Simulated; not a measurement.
# B4AsRu: what a guessed cell relaxes into, part 2 of 3

Where does this trial cell of B4AsRu go when cell and atoms are let free?

DFT PBE, scalar-relativistic, plane waves, PAW. Earlier steps stand in the parts before.

**4. Coarse relaxation, continued**

The end of the coarse run is made exact in the group found at a tolerance of 0.06 Å and reduced to its primitive cell.

The input, input.yaml:

```yaml
crystal:
  lattice:
    - [0.0, 3.0514257171, 3.0514257171]
    - [3.0514257171, 0.0, 3.0514257171]
    - [3.0514257171, 3.0514257171, 0.0]
  atoms:
    - { symbol: B, position: [0.641340715, 0.641340715, 0.0759778549] }
    - { symbol: B, position: [0.641340715, 0.0759778549, 0.641340715] }
    - { symbol: B, position: [0.0759778549, 0.641340715, 0.641340715] }
    - { symbol: B, position: [0.641340715, 0.641340715, 0.641340715] }
    - { symbol: As, position: [0.0, 0.0, 0.0] }
    - { symbol: Ru, position: [0.25, 0.25, 0.25] }
basis:
  ecutwfc: 420
kpoints:
  mp_grid: { grid: [6, 6, 6] }
hamiltonian:
  xc: pbe
scf:
  occupations: { method: gaussian, width: 0.1 }
  lower_state_search: "off"
output:
  forces: true
  stress: true
  eigenvalues: true
relax:
  adjacent_minimum: "off"
  f_tol: 0.04
  max_steps: 70
  cell: { stress_tol: 0.4 }
```

Command:

```sh
$ dft run input.yaml --threads 1 --pin off --max-ram 2048MiB --backend cpu --events-out ev --progress --plain --runs-dir out
```

The program printed (excerpt; [...] marks lines left out):

```text
[...]
relax step   3: F+E_penalty+E_count = -11351.52479029 eV  Δ(F+E_penalty+E_count) = +1.219e-4 eV  max|allowed force component| = 1.962e-2 eV/Å  Δτ_max = 0.0000 Å  P = +0.162 GPa  Ω = 56.624 Å³  stress off target by 1.62e-1 GPa  SCF on the basis re-selected at this cell (its energy is not [...]
SCF converged after 7 iterations
Free energy (F): -11351.524790 eV
[...]
E sigma→0 (E₀):  -11351.519758 eV
[...]
  atoms:
    - { symbol: B, position: [0.641188264836622, 0.641188264836622, 0.07643520549013416] }
    - { symbol: B, position: [0.641188264836622, 0.07643520549013416, 0.641188264836622] }
    - { symbol: B, position: [0.07643520549013416, 0.641188264836622, 0.641188264836622] }
    - { symbol: B, position: [0.641188264836622, 0.641188264836622, 0.641188264836622] }
    - { symbol: As, position: [-8.077610718494017e-18, -8.077610718494017e-18, -8.124985389571415e-18] }
    - { symbol: Ru, position: [0.25, 0.25, 0.25] }
```

Wall time 14 s (1 thread of Arm Neoverse N1, shared host); peak memory 0.35 GiB.

**5. Spin check on a coarse mesh**

The input, input.yaml:

```yaml
crystal:
  lattice:
    - [0.0, 3.0478256839, 3.0478256839]
    - [3.0478256839, 0.0, 3.0478256839]
    - [3.0478256839, 3.0478256839, 0.0]
  atoms:
    - { symbol: B, position: [0.3588117352, 0.3588117352, 0.3588117352] }
    - { symbol: B, position: [0.9235647945, 0.3588117352, 0.3588117352] }
    - { symbol: B, position: [0.3588117352, 0.3588117352, 0.9235647945] }
    - { symbol: B, position: [0.3588117352, 0.9235647945, 0.3588117352] }
    - { symbol: As, position: [0.0, 0.0, 0.0] }
    - { symbol: Ru, position: [0.75, 0.75, 0.75], spin: 1.0 }
basis:
  ecutwfc: 420
kpoints:
  mp_grid: { grid: [6, 6, 6] }
hamiltonian:
  xc: pbe
scf:
  occupations: { method: gaussian, width: 0.1 }
  lower_state_search: "off"
output:
  forces: true
  stress: true
  eigenvalues: true
  populations: true
magnetization:
  spin_polarized: true
```

Command:

```sh
$ dft run input.yaml --threads 1 --pin off --max-ram 2048MiB --backend cpu --events-out ev --progress --plain --runs-dir out
```

The program printed (excerpt; [...] marks lines left out):

```text
[...]
SCF converged after 15 iterations
Magnetization: -0.0000 μB (21.5000 up, 21.5000 down)
Absolute magnetization: 0.0000 μB (∫|ρ↑−ρ↓|, with the PAW one-centre terms)
Spin contamination: 0.0000 ħ² per cell (⟨S²⟩ above its minimum at these occupations)
[...]
       -0.000000       0.161725      -0.000000
        0.000000      -0.000000       0.161725
  P = ⅓ Tr σ = 0.1617 GPa (1.617 kbar)
--- Band table (eV; the first three rows and the last of 32) ---
[...]
--- Löwdin populations: 6 sites ---
  site symbol       q [e]    m [muB]
     0      B      3.2219    -0.0000
     1      B      3.2219    -0.0000
     2      B      3.2219    -0.0000
     3      B      3.2219    -0.0000
     4     As     14.3338    -0.0000
     5     Ru     15.5687    -0.0000
  spilling = 0.004875 (of n_electrons = 43.000000)
```

It took 18 s on 1 thread of Arm Neoverse N1, shared host; peak memory 0.35 GiB.

By site:

```
atom  Löwdin electrons
  B1              3.22
  B2              3.22
  B3              3.22
  B4              3.22
 As5             14.33
 Ru6             15.57
```

The Löwdin counts miss 0.21 of the 43 electrons, which the atomic orbitals do not span, so they are no charges.

The same cell is solved with trial moments on Ru. The largest site moment that stays is 0.00 μB and the cell's total 0.00 μB. The workflow keeps spin only above 0.25 μB on a site, so the next run goes without spin.

(Continued in part 3 of 3.)
